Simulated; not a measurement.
**Ionisation energy and size from K⁺ to Co⁺**

How do ionisation energy and radius run along this set of elements? Each needs two runs, the species and its ion; the difference of their energies is the Δ-SCF value.

Program: a radial shooting solver on a logarithmic mesh, Libxc functionals. Level of theory: scalar-relativistic Kohn-Sham, LDA (Slater exchange, Perdew-Wang correlation), spin-polarised, spherical densities, point nucleus; open shells are filled with parallel spins first. These are calculated values, not measurements, unless marked.

## (1) What is computed

* species: K⁺, Ca⁺, Sc⁺, Ti⁺, V⁺, Cr⁺, Mn⁺, Fe⁺, Co⁺
* runs: 18, each species and its next ion

## (2) K⁺, [Ar]

Input:

```text
Z 19
configuration [Ar]
relativity scalar-relativistic
functional lda,pw
spin polarised
nucleus point
c 137.035999084
```

## (3) K²⁺, [Ne] 3s2 3p5

Input:

```text
Z 19
configuration [Ne] 3s2 3p5
relativity scalar-relativistic
functional lda,pw
spin polarised
nucleus point
c 137.035999084
```

## (4) Ca⁺, [Ar] 4s1

Input:

```text
Z 20
configuration [Ar] 4s1
relativity scalar-relativistic
functional lda,pw
spin polarised
nucleus point
c 137.035999084
```

## (5) Ca²⁺, [Ar]

Input:

```text
Z 20
configuration [Ar]
relativity scalar-relativistic
functional lda,pw
spin polarised
nucleus point
c 137.035999084
```

## (6) Sc⁺, [Ar] 3d1 4s1

Input:

```text
Z 21
configuration [Ar] 3d1 4s1
relativity scalar-relativistic
functional lda,pw
spin polarised
nucleus point
c 137.035999084
```

## (7) Sc²⁺, [Ar] 3d1

Input:

```text
Z 21
configuration [Ar] 3d1
relativity scalar-relativistic
functional lda,pw
spin polarised
nucleus point
c 137.035999084
```

## (8) Ti⁺, [Ar] 3d2 4s1

Input:

```text
Z 22
configuration [Ar] 3d2 4s1
relativity scalar-relativistic
functional lda,pw
spin polarised
nucleus point
c 137.035999084
```

## (9) Ti²⁺, [Ar] 3d2

Input:

```text
Z 22
configuration [Ar] 3d2
relativity scalar-relativistic
functional lda,pw
spin polarised
nucleus point
c 137.035999084
```

## (10) V⁺, [Ar] 3d4

Input:

```text
Z 23
configuration [Ar] 3d4
relativity scalar-relativistic
functional lda,pw
spin polarised
nucleus point
c 137.035999084
```

## (11) V²⁺, [Ar] 3d3

Input:

```text
Z 23
configuration [Ar] 3d3
relativity scalar-relativistic
functional lda,pw
spin polarised
nucleus point
c 137.035999084
```

## (12) Cr⁺, [Ar] 3d5

Input:

```text
Z 24
configuration [Ar] 3d5
relativity scalar-relativistic
functional lda,pw
spin polarised
nucleus point
c 137.035999084
```

## (13) Cr²⁺, [Ar] 3d4

Input:

```text
Z 24
configuration [Ar] 3d4
relativity scalar-relativistic
functional lda,pw
spin polarised
nucleus point
c 137.035999084
```

## (14) Mn⁺, [Ar] 3d5 4s1

Input:

```text
Z 25
configuration [Ar] 3d5 4s1
relativity scalar-relativistic
functional lda,pw
spin polarised
nucleus point
c 137.035999084
```

## (15) Mn²⁺, [Ar] 3d5

Input:

```text
Z 25
configuration [Ar] 3d5
relativity scalar-relativistic
functional lda,pw
spin polarised
nucleus point
c 137.035999084
```

## (16) Fe⁺, [Ar] 3d6 4s1

Input:

```text
Z 26
configuration [Ar] 3d6 4s1
relativity scalar-relativistic
functional lda,pw
spin polarised
nucleus point
c 137.035999084
```

## (17) Fe²⁺, [Ar] 3d6

Input:

```text
Z 26
configuration [Ar] 3d6
relativity scalar-relativistic
functional lda,pw
spin polarised
nucleus point
c 137.035999084
```

## (18) Co⁺, [Ar] 3d8

Input:

```text
Z 27
configuration [Ar] 3d8
relativity scalar-relativistic
functional lda,pw
spin polarised
nucleus point
c 137.035999084
```

## (19) Co²⁺, [Ar] 3d7

Input:

```text
Z 27
configuration [Ar] 3d7
relativity scalar-relativistic
functional lda,pw
spin polarised
nucleus point
c 137.035999084
```

**Question.** What will these runs give? Wanted: for each run, species; configuration; Δ-SCF; NIST; −ε(HOMO); its level; widest level; its <r>.

As calculated:

```
species  configuration  Δ-SCF (eV)      NIST (eV)  −ε(HOMO) (eV)  its level  widest level  its <r> (bohr)
     K⁺           [Ar]      31.734  31.625 (exp.)         24.973         3p            3p            1.43
    Ca⁺       [Ar] 4s1      12.162  11.872 (exp.)          9.496         4s            4s            3.54
    Sc⁺   [Ar] 3d1 4s1      13.323  12.800 (exp.)         10.403         4s            4s            3.29
    Ti⁺   [Ar] 3d2 4s1      14.260  13.576 (exp.)         11.126         4s            4s            3.11
     V⁺       [Ar] 3d4      16.002   14.63 (exp.)         10.051         3d            3d            1.51
    Cr⁺       [Ar] 3d5      17.448  16.486 (exp.)         11.120         3d            3d            1.38
    Mn⁺   [Ar] 3d5 4s1      16.522  15.640 (exp.)         12.855         4s            4s            2.72
    Fe⁺   [Ar] 3d6 4s1      17.091  16.199 (exp.)         13.296         4s            4s            2.64
    Co⁺       [Ar] 3d8      18.377  17.084 (exp.)         11.622         3d            3d            1.17
```

**Reading.** Reference values: NIST Atomic Spectra Database (exp. measured, semi-emp. semi-empirical, theory a theoretical value adopted there). By these runs, which need not match the measured order, K⁺ holds its electron most tightly (31.734 eV) and Ca⁺ least (12.162 eV); the widest outer orbital is the 4s of Ca⁺. Against the measured or semi-empirical entries the Δ-SCF values err by +5.1 % on average (signed), at worst +9.3 % (V⁺). Open shells are spherical and high-spin; term and fine-structure splittings are not resolved.

**Sources of the measured values.**

NIST Atomic Spectra Database reports: ionisation energy of K⁺ 31.625 eV; ionisation energy of Ca⁺ 11.8717 eV; ionisation energy of Sc⁺ 12.7998 eV; ionisation energy of Ti⁺ 13.5755 ± 0.0025 eV; ionisation energy of V⁺ 14.634 ± 0.007 eV; ionisation energy of Cr⁺ 16.4863 eV; ionisation energy of Mn⁺ 15.64 eV; ionisation energy of Fe⁺ 16.1992 eV.

Timing: 18 timed runs behind this needed 0.09 to 0.14 s of wall time each (median 0.12 s), on one thread (processor not recorded).
